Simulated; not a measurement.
# ThP (Fm-3m): frozen displacement of one atom

Aim: a frozen displacement of one atom, for ThP (Fm-3m), run from a script.

All numbers are computed with an electronic-structure code through its Python package. Level of theory: DFT PBEsol, plane waves, PAW.

## 1. The system

It takes space group Fm-3m (No. 225, cubic). The conventional cell has a = 5.824 Å, b = 5.824 Å, c = 5.824 Å, α = 90.00°, β = 90.00°, γ = 90.00°. Th (site symmetry m-3m) has 6 P at 2.91 Å as nearest neighbours. P (site symmetry m-3m) is surrounded by 6 Th at 2.91 Å.

Input file thp.extxyz:

```xyz
2
Lattice="0.0 2.912 2.912 2.912 0.0 2.912 2.912 2.912 0.0" Properties=species:S:1:pos:R:3 pbc="T T T"
Th    2.91200000    2.91200000    2.91200000
P     0.00000000    0.00000000    0.00000000
```

## 2. Script

The input, push_thp.py:

```python
# -*- coding: utf-8 -*-
"""Frozen displacement of one atom in ThP."""

import warnings

import dft as az
import numpy as np

warnings.simplefilter("ignore", az.DeckWarning)

thp = az.Crystal.from_extxyz("thp.extxyz")

inverse = np.linalg.inv(np.array(thp.lattice.vectors))
home = np.array(thp.sites[1].position)
values = np.linspace(-0.1, 0.1, 5)
energies, pulls = [], []
for shift in values:
    moved = thp.move(1, to=home + shift * inverse[2])
    job = (
        moved.calculation()
        .functional("pbesol")
        .basis(21 * az.Ha)
        .kpoints(7, 7, 7)
        .occupations("methfessel_paxton", width=0.1)
        .forces()
    )
    report = job.run(threads=1).report
    energies.append(report["free_energy_ev"])
    pulls.append(report["forces_ev_ang"][1][2])

# the force is minus the slope of the free energy
print("shift (A)   dE (eV)   force along z (eV/A)")
for shift, e, f in zip(values, energies, pulls):
    print(f"{shift:8.3f} {e - energies[2]:10.5f} {f:12.4f}")
print(f"stiffness from energies {2 * np.polyfit(values, energies, 2)[0]:.3f}, from forces {-np.polyfit(values, pulls, 1)[0]:.3f} eV/A^2")
```

## 3. The input behind the calls

The package turns the script's settings into the engine's input (first run):

```yaml
crystal:
  lattice:
    - [0.0, 2.912, 2.912]
    - [2.912, 0.0, 2.912]
    - [2.912, 2.912, 0.0]
  atoms:
    - { symbol: Th, position: [0.5, 0.5, 0.5] }
    - { symbol: P, position: [-0.017170329670329672, -0.017170329670329672, 0.017170329670329672] }
basis:
  ecutwfc: 571.4391111657479
kpoints:
  mp_grid:
    grid: [7, 7, 7]
hamiltonian:
  xc: pbesol
scf:
  occupations:
    method: methfessel_paxton
    width: 0.1
output:
  forces: true
```

## 4. Running it

Started as:

```
python push_thp.py
```

What it wrote:

```text
shift (A)   dE (eV)   force along z (eV/A)
  -0.100    0.03992       0.8037
  -0.050    0.00993       0.3979
   0.000    0.00000      -0.0000
   0.050    0.00993      -0.3979
   0.100    0.03992      -0.8037
stiffness from energies 7.989, from forces 8.022 eV/A^2
```

Wall time 11 s (1 thread of Intel Xeon Platinum 8488C (Sapphire Rapids), shared host); peak memory 0.48 GiB.

## 5. What changed from run to run

The engine's inputs for some of the other runs:

Run 2, against run 1:

```diff
@@ -8 +8 @@
-    - { symbol: P, position: [-0.017170329670329672, -0.017170329670329672, 0.017170329670329672] }
+    - { symbol: P, position: [-0.008585164835164836, -0.008585164835164836, 0.008585164835164836] }
```

Run 3, against run 1:

```diff
@@ -8 +8 @@
-    - { symbol: P, position: [-0.017170329670329672, -0.017170329670329672, 0.017170329670329672] }
+    - { symbol: P, position: [0.0, 0.0, 0.0] }
```

Run 5, against run 1:

```diff
@@ -8 +8 @@
-    - { symbol: P, position: [-0.017170329670329672, -0.017170329670329672, 0.017170329670329672] }
+    - { symbol: P, position: [0.017170329670329672, 0.017170329670329672, -0.017170329670329672] }
```

Lines on the test bed's own set-up are left out of the output.

## 6. Run by run

The 5 runs, in the order started:

| run | shift of atom 2 from run 1 (Å) | energy from run 3 (meV/atom) | SCF cycles | CPU time (s) |
| --- | --- | --- | --- | --- |
| 1 | 0.000 | 19.96 | 6 | 2.2 |
| 2 | 0.050 | 4.97 | 6 | 2.2 |
| 3 | 0.100 | 0.00 | 6 | 0.74 |
| 4 | 0.150 | 4.97 | 6 | 2.1 |
| 5 | 0.200 | 19.96 | 6 | 2.2 |

Energies are free energies F = E - TS of the smeared occupations. 

## 7. Results

| quantity | value |
| --- | --- |
| runs compared | 5 |
| range of energy | 19.96 meV/atom |
| lowest point, shift of atom 2 from run 1 (Å) | 0.100 |

**Reading.** The curvature of the energy gives 7.989 eV/Å² and the slope of the force 8.022 eV/Å², a positive curvature. For a metal this k-point mesh is coarse: on a finer one energies can move by several to tens of meV an atom and pressures by half a GPa or more, differences at one mesh by less. In a metal a curvature from energy changes of a few meV or less hangs on mesh and smearing, in size and even in sign. Spin-orbit coupling, which matters for elements this heavy, is left out. 
